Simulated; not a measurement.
# Na2LiPdF6: bonding charge in real space, part 3 of 3

For Na2LiPdF6 at its listed geometry, this session asks how the density differs from that of free atoms, which states sit where, how charge passes between sublattices and how the density follows a moved atom.

DFT r2SCAN, scalar-relativistic, plane waves, PAW.

### Step 7. Moving Pd4 by 0.05 Å

The shift is (0.050, 0.000, 0.000) Å; all periodic copies of the atom move with it.

input.yaml

```yaml
crystal:
  lattice:
    - [0.0, 4.022033, 4.022033]
    - [4.022033, 0.0, 4.022033]
    - [4.022033, 4.022033, 0.0]
  atoms:
    - { symbol: Na, position: [0.25, 0.25, 0.25] }
    - { symbol: Na, position: [0.75, 0.75, 0.75] }
    - { symbol: Li, position: [0.5, 0.5, 0.5], spin: 0.01 }
    - { symbol: Pd, position: [-0.006215762, 0.006215762, 0.006215762], spin: 0.69 }
    - { symbol: F, position: [0.253328, 0.253328, 0.746672], spin: 0.04 }
    - { symbol: F, position: [0.253328, 0.746672, 0.746672], spin: 0.04 }
    - { symbol: F, position: [0.746672, 0.746672, 0.253328], spin: 0.04 }
    - { symbol: F, position: [0.253328, 0.746672, 0.253328], spin: 0.04 }
    - { symbol: F, position: [0.746672, 0.253328, 0.746672], spin: 0.04 }
    - { symbol: F, position: [0.746672, 0.253328, 0.253328], spin: 0.04 }
magnetization:
  spin_polarized: true
basis:
  ecutwfc: 500
  fft_grid_basis: typed
kpoints:
  mp_grid: { grid: [6, 6, 6] }
hamiltonian:
  xc: r2scan
scf:
  occupations: { method: gaussian, width: 0.05 }
output:
  forces: true
  stress: true
  eigenvalues: true
  bader: true
  write_density: true
  volumetric_format: npy
  populations: true
```

Run with:

```sh
$ dft run input.yaml --threads 2 --pin off --max-ram 4096MiB --backend cpu --events-out ev --progress --plain --runs-dir out
```

The log of the run:

```text
Warning: RAYON_NUM_THREADS=2 ignored (pool sized by the plan → 2); use --threads N
Engine: dft, aarch64-unknown-linux-gnu
Pseudopotentials: kind: paw
Pseudopotential: Na, paw, valence charge 9, recommended cutoff 500 eV (meta_gga), Na.paw
Pseudopotential: Li, paw, valence charge 3, recommended cutoff 500 eV (meta_gga), Li.paw
Pseudopotential: Pd, paw, valence charge 18, recommended cutoff 500 eV (meta_gga), Pd.paw
Pseudopotential: F, paw, valence charge 7, recommended cutoff 500 eV (meta_gga), F.paw
Functional definition: r2SCAN
  parameter k0 = 0.174
  parameter k1 = 0.065
  parameter a1 = 4.9479
  exchange = r2scan_x(k0 = k0, k1 = k1, a1 = a1)
  correlation = r2scan_c
Crystal: 10 atoms, lattice volume = 130.127 Å³
Basis set: ecut = 500 eV, 3287 PW (Γ), exchange–correlation on 180×180×180 points (64 copies of the dense FFT grid, shifted against one another)
Bands: 51, of which v1, the nominal top of the filled ones, is band 41 counted from 1 (40 counted from 0)
Symmetry: 8 space group operations
Space group: I4mm (ITA 107), of the structure as read, at distance tolerance 5.1e-5 Å
Magnetic group: BNS 107.227 (UNI 887), of the structure as read, at distance tolerance 5.1e-5 Å
k-points: 30 of 216 (time reversal used)
Non-local potential: Na, projectors of the file, l = 0: 3, l = 1: 2, l = 2: 1
Non-local potential: Li, projectors of the file, l = 0: 3, l = 1: 2, l = 2: 1
Non-local potential: Pd, projectors of the file, l = 0: 2, l = 1: 2, l = 2: 2, l = 3: 1
Non-local potential: F, projectors of the file, l = 0: 2, l = 1: 2, l = 2: 1
PAW form: soft (Blöchl's): semilocal exchange-correlation on the pseudo side does not see the compensation charge
PAW frozen core: Na, regenerated for the run's functional (the file was generated under x = pbe(κ = 0.804, μ = 0.2195149727645171), c = pbe(β = 0.06672455060314922))
PAW frozen core: Pd, regenerated for the run's functional (the file was generated under x = pbe(κ = 0.804, μ = 0.2195149727645171), c = pbe(β = 0.06672455060314922))
PAW frozen core: F, regenerated for the run's functional (the file was generated under x = pbe(κ = 0.804, μ = 0.2195149727645171), c = pbe(β = 0.06672455060314922))
PAW one-centre angular grid: Na, 302 points (default); XC on 339 of its mesh's 2595 points in the sphere
PAW one-centre angular grid: Li, 302 points (default); XC on 327 of its mesh's 2665 points in the sphere
PAW one-centre angular grid: Pd, 590 points (default); XC on 160 Gauss nodes
PAW one-centre angular grid: F, 302 points (default); XC on 160 Gauss nodes
Initial density: superposition of atomic densities (chi_scale 0.1, normalization cell, long waves kept (reshape's long-wave potential 0.07 eV rms))
Starting moments: Σ|m| = 0.94 μB on 8 of 10 sites
Initial wavefunctions: pseudopotential atomic-orbital guess
Functional: x = r2scan, c = r2scan; τ floored in thin density (d = 2e-4 eV/Å³)
SCF iter   1: F=—  HF=-15037.143493 eV  |F-HF|=—  |Δ(HF+E_count)|=         —  Δρ=7.26e-2 (↑6.21e-2 ↓7.26e-2)  dr2=1.51e1  dr2_τ=4.24e-2  dr2_m=1.02e-1  M=0.911 μB ∫|m|=0.932 μB  β_m=0.30  ethr=3.10e-3  ⟨swp⟩=6.0  Hψ=11312  notcnv=0  defer=21
preconditioner: auto → Kerker (q_TF=auto, 2.521 Å⁻¹)  [metal: Δε(μ)=0.022 eV  Ē_g=15.264 eV  σ=0.050 eV  W_gap=0.24  n_scr=26 (ndim 8)  ℏωp=24.1 eV  f_vac=0.022  D(μ)=5.41/eV (n_scr^D=58)]
spin=Collinear: Kerker preconditioning applied to the charge; magnetization (m = ρ↑ − ρ↓) channel mixes plain (no charge-response kernel on spin).
SCF iter   2: F=—  HF=-15034.472633 eV  |F-HF|=—  |Δ(HF+E_count)|=    2.67e0  Δρ=4.29e-2 (↑3.44e-2 ↓4.29e-2)  dr2=5.28e0  dr2_τ=8.90e-2  dr2_m=8.31e-2  M=1.000 μB ∫|m|=1.029 μB  β_m=1.00  ethr=3.10e-3  ⟨swp⟩=2.9  Hψ=6496  notcnv=0  defer=269  κ⁻¹=1.0e0(r=1)
spin-set hold released at iteration 2 (site moments show no strong build): the magnetisation degrees of freedom join the quasi-Newton model from the next iteration; the mixer history was kept
SCF iter   3: F=—  HF=-15033.517634 eV  |F-HF|=—  |Δ(HF+E_count)|=   9.55e-1  Δρ=2.24e-2 (↑2.04e-2 ↓2.24e-2)  dr2=2.41e0  dr2_τ=2.08e-2  dr2_m=7.81e-3  M=1.000 μB ∫|m|=1.059 μB  β_m=1.20  ethr=3.10e-3  ⟨swp⟩=3.0  Hψ=6082  notcnv=0  defer=266  κ⁻¹=5.4e-2(r=2)
SCF iter   4: F=—  HF=-15032.864534 eV  |F-HF|=—  |Δ(HF+E_count)|=   6.53e-1  Δρ=8.43e-3 (↑8.23e-3 ↓8.43e-3)  dr2=6.22e-1  dr2_τ=1.32e-3  dr2_m=5.18e-3  M=1.000 μB ∫|m|=1.058 μB  β_m=1.20  ethr=2.98e-3  ⟨swp⟩=3.0  Hψ=5472  notcnv=0  defer=260  κ⁻¹=1.4e-2(r=3)
SCF iter   5: F=—  HF=-15032.653494 eV  |F-HF|=—  |Δ(HF+E_count)|=   2.11e-1  Δρ=7.12e-3 (↑7.04e-3 ↓7.12e-3)  dr2=2.33e-1  dr2_τ=2.72e-3  dr2_m=3.79e-4  M=1.000 μB ∫|m|=1.064 μB  β_m=1.20  ethr=7.68e-4  ⟨swp⟩=3.1  Hψ=4112  notcnv=0  defer=272  κ⁻¹=4.4e-3(r=4)
SCF iter   6: F=—  HF=-15032.636324 eV  |F-HF|=—  |Δ(HF+E_count)|=   1.72e-2  Δρ=4.14e-3 (↑4.14e-3 ↓4.13e-3)  dr2=6.77e-2  dr2_τ=1.53e-3  dr2_m=2.50e-3  M=1.000 μB ∫|m|=1.068 μB  β_m=1.20  ethr=2.87e-4  ⟨swp⟩=3.0  Hψ=5715  notcnv=0  defer=275  κ⁻¹=2.4e-3(r=5)
SCF iter   7: F=—  HF=-15032.651571 eV  |F-HF|=—  |Δ(HF+E_count)|=   1.52e-2  Δρ=6.89e-3 (↑6.89e-3 ↓2.49e-3)  dr2=4.39e-2  dr2_τ=1.32e-3  dr2_m=8.43e-3  M=1.000 μB ∫|m|=1.066 μB  β_m=1.20  ethr=8.36e-5  ⟨swp⟩=2.1  Hψ=5425  notcnv=0  defer=275  κ⁻¹=9.0e-4(r=6)
SCF iter   8: F=—  HF=-15032.649975 eV  |F-HF|=—  |Δ(HF+E_count)|=   1.60e-3  Δρ=6.59e-3 (↑6.59e-3 ↓2.47e-3)  dr2=4.04e-2  dr2_τ=1.35e-3  dr2_m=8.29e-3  M=1.000 μB ∫|m|=1.066 μB  β_m=1.20  ethr=5.42e-5  ⟨swp⟩=1.0  Hψ=2785  notcnv=0  defer=275  κ⁻¹=7.0e-2(r=6)
SCF iter   9: F=—  HF=-15032.636223 eV  |F-HF|=—  |Δ(HF+E_count)|=   1.38e-2  Δρ=8.49e-3 (↑8.49e-3 ↓5.09e-3)  dr2=8.36e-2  dr2_τ=2.87e-3  dr2_m=1.04e-2  M=1.000 μB ∫|m|=1.081 μB  β_m=1.20  ethr=4.98e-5  ⟨swp⟩=2.5  Hψ=5599  notcnv=0  defer=275  κ⁻¹=3.7e-2(r=7)
SCF iter  10: F=—  HF=-15032.643013 eV  |F-HF|=—  |Δ(HF+E_count)|=   6.79e-3  Δρ=6.58e-3 (↑6.58e-3 ↓3.44e-3)  dr2=3.47e-2  dr2_τ=5.40e-3  dr2_m=1.39e-2  M=1.000 μB ∫|m|=1.081 μB  β_m=1.20  ethr=4.98e-5  ⟨swp⟩=2.1  Hψ=6311  notcnv=0  defer=273
[... 22 lines left out ...]
SCF iter  29: F=-15032.667940 eV  HF=-15032.668178 eV  |F-HF|=2.38e-4  |Δ(HF+E_count)|=   2.27e-4  Δρ=1.89e-4 (↑1.78e-4 ↓1.89e-4)  dr2=2.26e-4  dr2_τ=1.48e-6  dr2_m=3.40e-6  M=1.000 μB ∫|m|=1.065 μB  β_m=1.20  ethr=8.50e-7  ⟨swp⟩=2.0  Hψ=5661  notcnv=0  defer=272  κ⁻¹=7.9e-4(r=7)
SCF iter  30: F=-15032.667957 eV  HF=-15032.668044 eV  |F-HF|=8.62e-5  |Δ(HF+E_count)|=   1.34e-4  Δρ=1.55e-4 (↑1.55e-4 ↓1.40e-4)  dr2=7.03e-5  dr2_τ=8.37e-7  dr2_m=1.67e-6  M=1.000 μB ∫|m|=1.065 μB  β_m=1.20  ethr=2.78e-7  ⟨swp⟩=2.0  Hψ=4583  notcnv=0  defer=272  κ⁻¹=7.1e-4(r=8)
SCF iter  31: F=-15032.668084 eV  HF=-15032.668084 eV  |F-HF|=3.94e-7  |Δ(HF+E_count)|=   4.04e-5  Δρ=8.29e-5 (↑8.06e-5 ↓8.29e-5)  dr2=1.97e-5  dr2_τ=6.48e-7  dr2_m=3.55e-7  M=1.000 μB ∫|m|=1.065 μB  β_m=1.20  ethr=8.68e-8  ⟨swp⟩=2.0  Hψ=4994  notcnv=0  defer=272  κ⁻¹=7.9e-5(r=8)
SCF iter  32: F=-15032.668086 eV  HF=-15032.668085 eV  |F-HF|=1.05e-6  |Δ(HF+E_count)|=   1.09e-6  Δρ=5.77e-5 (↑5.77e-5 ↓5.47e-5)  dr2=1.02e-5  dr2_τ=3.21e-7  dr2_m=1.94e-7  M=1.000 μB ∫|m|=1.065 μB  β_m=1.20  ethr=2.43e-8  ⟨swp⟩=2.0  Hψ=3818  notcnv=0  defer=272  κ⁻¹=1.1e-4(r=8)
SCF iter  33: F=-15032.668087 eV  HF=-15032.668087 eV  |F-HF|=3.42e-7  |Δ(HF+E_count)|=   1.92e-6  Δρ=1.50e-5 (↑1.46e-5 ↓1.50e-5)  dr2=8.52e-7  dr2_τ=2.65e-8  dr2_m=3.99e-8  M=1.000 μB ∫|m|=1.065 μB  β_m=1.20  ethr=1.26e-8  ⟨swp⟩=2.0  Hψ=4897  notcnv=0  defer=272  κ⁻¹=1.0e-4(r=8)
SCF iter  34: F=-15032.668087 eV  HF=-15032.668087 eV  |F-HF|=1.93e-7  |Δ(HF+E_count)|=   2.22e-7  Δρ=1.09e-5 (↑1.09e-5 ↓1.03e-5)  dr2=3.54e-7  dr2_τ=9.63e-9  dr2_m=1.34e-8  M=1.000 μB ∫|m|=1.065 μB  β_m=1.20  ethr=1.05e-9  ⟨swp⟩=2.4  Hψ=5145  notcnv=0  defer=272  κ⁻¹=3.2e-5(r=8)
SCF iter  35: F=-15032.668087 eV  HF=-15032.668087 eV  |F-HF|=2.87e-8  |Δ(HF+E_count)|=   2.16e-7  Δρ=6.96e-6 (↑6.78e-6 ↓6.96e-6)  dr2=2.16e-7  dr2_τ=3.98e-9  dr2_m=3.23e-9  M=1.000 μB ∫|m|=1.065 μB  β_m=1.20  ethr=4.37e-10  ⟨swp⟩=2.2  Hψ=4868  notcnv=0  defer=272  κ⁻¹=9.2e-5(r=8)
SCF iter  36: F=-15032.668087 eV  HF=-15032.668087 eV  |F-HF|=2.23e-8  |Δ(HF+E_count)|=   9.62e-8  Δρ=4.11e-6 (↑4.11e-6 ↓2.81e-6)  dr2=4.80e-8  dr2_τ=1.02e-9  dr2_m=8.04e-9  M=1.000 μB ∫|m|=1.065 μB  β_m=1.20  ethr=1.23e-10  ⟨swp⟩=10.2  Hψ=15316  notcnv=0  κ⁻¹=3.3e-5(r=8)
SCF iter  37: F=-15032.668087 eV  HF=-15032.668087 eV  |F-HF|=5.91e-9  |Δ(HF+E_count)|=   6.17e-9  Δρ=6.55e-6 (↑6.55e-6 ↓2.29e-6)  dr2=3.78e-8  dr2_τ=1.30e-9  dr2_m=1.26e-8  M=1.000 μB ∫|m|=1.065 μB  β_m=1.20  ethr=5.92e-11  ⟨swp⟩=4.0  Hψ=9688  notcnv=0  κ⁻¹=6.1e-5(r=8)
SCF iter  38: F=-15032.668087 eV  HF=-15032.668087 eV  |F-HF|=4.73e-11  |Δ(HF+E_count)|=   3.21e-9  Δρ=2.57e-6 (↑2.57e-6 ↓2.02e-6)  dr2=1.58e-8  dr2_τ=3.85e-10  dr2_m=6.55e-10  M=1.000 μB ∫|m|=1.065 μB  ethr=4.67e-11  ⟨swp⟩=3.0  Hψ=8164  notcnv=0
SCF 1 converged in 38 iterations: F = -15032.668087 eV  dr2 = 1.58e-8
at 8 of the mixer's solves, the last at iteration 21, it left a direction of its history that read negative out of its fit and stepped the other way along it
this state was not tested for a lower state beside it, because the mixer in use, unlike msr1, does not test its closes by its own steps (another_mixer; see scf.mixing.algorithm and scf.lower_state_search)
SCF converged after 38 iterations
Magnetization: 1.0000 μB (41.0000 up, 40.0000 down)
Absolute magnetization: 1.0659 μB (∫|ρ↑−ρ↓|, with the PAW one-centre terms)
Spin contamination: 0.0122 ħ² per cell (⟨S²⟩ above its minimum at these occupations)
Per-site moments (μB) at R_I (Å): [(-0.00028318934183619974, 1.1732047807468104), (-0.0002831893418359199, 1.1732047807468104), (0.00663800578424875, 0.8185014124451999), (0.6764235091905474, 0.8199622001503797), (0.03955694831371712, 0.8185014124452001), (0.029055483223636464, 0.8185014124451999), (0.03955694831371723, 0.8185014124451999), (0.039556948313717255, 0.8185014124452001), (0.039556948313717255, 0.8185014124451999), (0.03520369144772291, 0.8185014124452001)]
Free energy (F): -15032.668087 eV
Harris-Foulkes:  -15032.668087 eV  (|F-HF|=4.73e-11)
Internal energy: -15032.660950 eV  (E = F + TS)
E sigma→0 (E₀):  -15032.664519 eV
Entropy (-TS):   -0.007137 eV (-0.714 meV/atom)
Fermi energy:    3.796970 eV
--- Per-component energies (eV) ---
  E_band       = -1227.689836
  E_kinetic    = 2015.158906
  E_local      = -9180.653395  (includes V_loc(G=0)·N_el)
  E_nonlocal   = 854.044580
  E_hartree    = 3467.801061
  E_xc         = -717.491806
  E_vxc        = -1052.842296  (∫ρ·V_xc dr)
  E_paw        = -5543.700631  (= ΣΔE_a)
  E_vpaw       = -879.104129  (= ΣTr[D̂ρ^β])
  E_aug_tail   = 0.006559  (compensation charges beyond the density's cutoff)
  E_vtau       = 80.098535  (kinetic-family band-sum trace: ∫τ·v_τ [+ j·A + Jᵃ·Aᵃ] dr)
  E_ewald      = -5927.133253
  E_core_change = -0.692970  (= ΣΔE_core)
  E_smearing   = -0.007137  (= −TS)
  E_closure    = -0.000000  (closes the sum)
  Σ components = -15032.668087   (vs F -15032.668087, Δ=0.00e0)
--- Forces (eV/Å), atoms counted from 1 ---
  atom   1  Na     0.02189353     0.00000000     0.00000000
  atom   2  Na     0.02189353     0.00000000    -0.00000000
  atom   3  Li     0.10454603    -0.00000000     0.00000000
  atom   4  Pd    -1.40376391    -0.00000000     0.00000000
  atom   5  F      0.07144433    -0.00000000    -0.25980242
  atom   6  F      0.81779587    -0.00000000     0.00000000
  atom   7  F      0.07144433     0.00000000     0.25980242
  atom   8  F      0.07144433    -0.25980242     0.00000000
  atom   9  F      0.07144433     0.25980242    -0.00000000
  atom  10  F      0.15183865     0.00000000     0.00000000
  max |Σ_I F_I| component: 1.90e-5 eV/Å
--- Stress (GPa, compression-positive) ---
       -4.202855       0.000000       0.000000
        0.000000      -3.786914       0.000000
        0.000000       0.000000      -3.786914
  P = ⅓ Tr σ = -3.9256 GPa (-39.256 kbar)
--- Band table (eV; the first three rows and the last of 60) ---
  k-point 0 ↑: bands = ["-84.6965", "-49.5460", "-49.5289", "-49.5289", "-49.3188", "-49.3183", "-40.8247", "-20.4222", "-20.0772", "-19.8968", "-19.8968", "-19.8496", "-19.7237", "-19.7237", "-19.7199", "-19.7136", "-19.7118", "-19.7118", "-19.6910", "-2.6673", "-2.5735", "-2.5686", "-1.9566", "-1.9566", "-1.9041", "-1.4846", "-1.4846", "-1.4615", "0.2457", "0.2457", "0.2875", "0.3879", "0.3879", "0.4185", "0.8685", "0.8839", "0.8839", "1.6307", "1.6307", "1.6488", "4.0113", "4.0303", "7.7229", "12.2531", "14.5354", "14.5383", "14.5383", "14.9090", "14.9090", "14.9196", "14.9555"]
  k-point 1 ↑: bands = ["-84.6965", "-49.5460", "-49.5289", "-49.5289", "-49.3187", "-49.3183", "-40.8247", "-20.4068", "-20.0883", "-19.9306", "-19.9222", "-19.8397", "-19.7438", "-19.7175", "-19.7159", "-19.7069", "-19.7035", "-19.7032", "-19.6592", "-2.7457", "-2.6726", "-2.5121", "-1.9257", "-1.8916", "-1.8479", "-1.4933", "-1.2891", "-1.2754", "0.1187", "0.1240", "0.1706", "0.2983", "0.3788", "0.3881", "0.7983", "0.8113", "0.8391", "1.6820", "1.7065", "1.7209", "3.9435", "3.9629", "8.0336", "12.1715", "13.5120", "14.2252", "14.2302", "14.9518", "15.0166", "15.0251", "15.6014"]
  k-point 2 ↑: bands = ["-84.6965", "-49.5460", "-49.5289", "-49.5289", "-49.3186", "-49.3184", "-40.8247", "-20.3689", "-20.1161", "-19.9897", "-19.9549", "-19.8364", "-19.7685", "-19.7110", "-19.7036", "-19.6907", "-19.6854", "-19.6796", "-19.6318", "-2.8883", "-2.8278", "-2.3643", "-1.8119", "-1.7271", "-1.6849", "-1.5190", "-0.9290", "-0.9206", "-0.3092", "-0.1586", "-0.1530", "0.3401", "0.3625", "0.4143", "0.6206", "0.6514", "0.7352", "1.7424", "1.8225", "1.8354", "3.8120", "3.8323", "8.8563", "11.2848", "13.4971", "14.0315", "14.0388", "14.6291", "14.6362", "14.9550", "16.6829"]
  k-point 29 ↓: bands = ["-83.6647", "-49.3186", "-49.3186", "-48.5514", "-48.4704", "-48.4704", "-40.8099", "-20.2728", "-20.0164", "-19.8899", "-19.8727", "-19.8474", "-19.7206", "-19.7183", "-19.7082", "-19.6781", "-19.6590", "-19.6336", "-19.5464", "-2.5597", "-2.1970", "-1.8087", "-1.6166", "-1.4997", "-1.1685", "-1.0007", "-0.8251", "-0.8071", "-0.3573", "-0.1627", "-0.0393", "-0.0046", "0.0691", "0.2072", "0.3088", "0.4810", "0.8000", "2.0209", "2.2333", "2.3409", "4.8681", "5.1293", "10.7870", "11.1377", "11.4491", "12.3224", "13.9809", "15.3918", "15.5782", "17.0475", "17.3590"]
--- Löwdin populations: 10 sites ---
  site symbol       q [e]    m [muB]
     0     Na      8.2047    -0.0009
     1     Na      8.2047    -0.0009
     2     Li      2.2212     0.0040
     3     Pd     16.1223     0.7210
     4      F      7.6484     0.0459
     5      F      7.6516     0.0332
     6      F      7.6484     0.0459
     7      F      7.6484     0.0459
     8      F      7.6484     0.0459
     9      F      7.6334     0.0425
  spilling = 0.004550 (of n_electrons = 81.000000)
--- Bader charges: 10 sites ---
  site symbol  charge [e]  shift [e]    m [muB]
     0     Na      0.9385     0.0000    -0.0003
     1     Na      0.9385     0.0000    -0.0003
     2     Li      0.9204     0.0008     0.0055
     3     Pd      1.5580     0.0021     0.7569
     4      F     -0.7275     0.0004     0.0422
     5      F     -0.7336     0.0000     0.0312
     6      F     -0.7275     0.0004     0.0422
     7      F     -0.7275     0.0004     0.0422
     8      F     -0.7275     0.0004     0.0422
     9      F     -0.7120     0.0011     0.0381
  estimated error of the sums over rays = 2.8e-4 e
```

Run time: 2.3 min. Hardware: 2 threads of Arm Neoverse V2, shared host; peak memory 0.93 GiB.

Change of the density less the rigid motion of the neutral atom's own density.

About 0.16 e is rearranged in the cell. 

The force on it changes by 1.40 eV/Å along the move, against it: a stiffness of about 28 eV/Å² for this sublattice shift.

### Step 8. What came out

The summary covers parts 1 to 3.

```
                          quantity                                    value
                   gap on the mesh                             none (metal)
                          pressure                                 -4.0 GPa
                     Bader charges  Na +0.94, Li +0.92, Pd +1.56, F -0.73 e
                            moment                             1.00 μB/cell
     the states at the Fermi level             Pd 4d (50 %) and F 2p (45 %)
stiffness against the shift of Pd4                               28.1 eV/Å²
```

The gaps are Kohn-Sham values of a semilocal functional, not quasiparticle or optical gaps. Such gaps usually fall short of the measured ones.
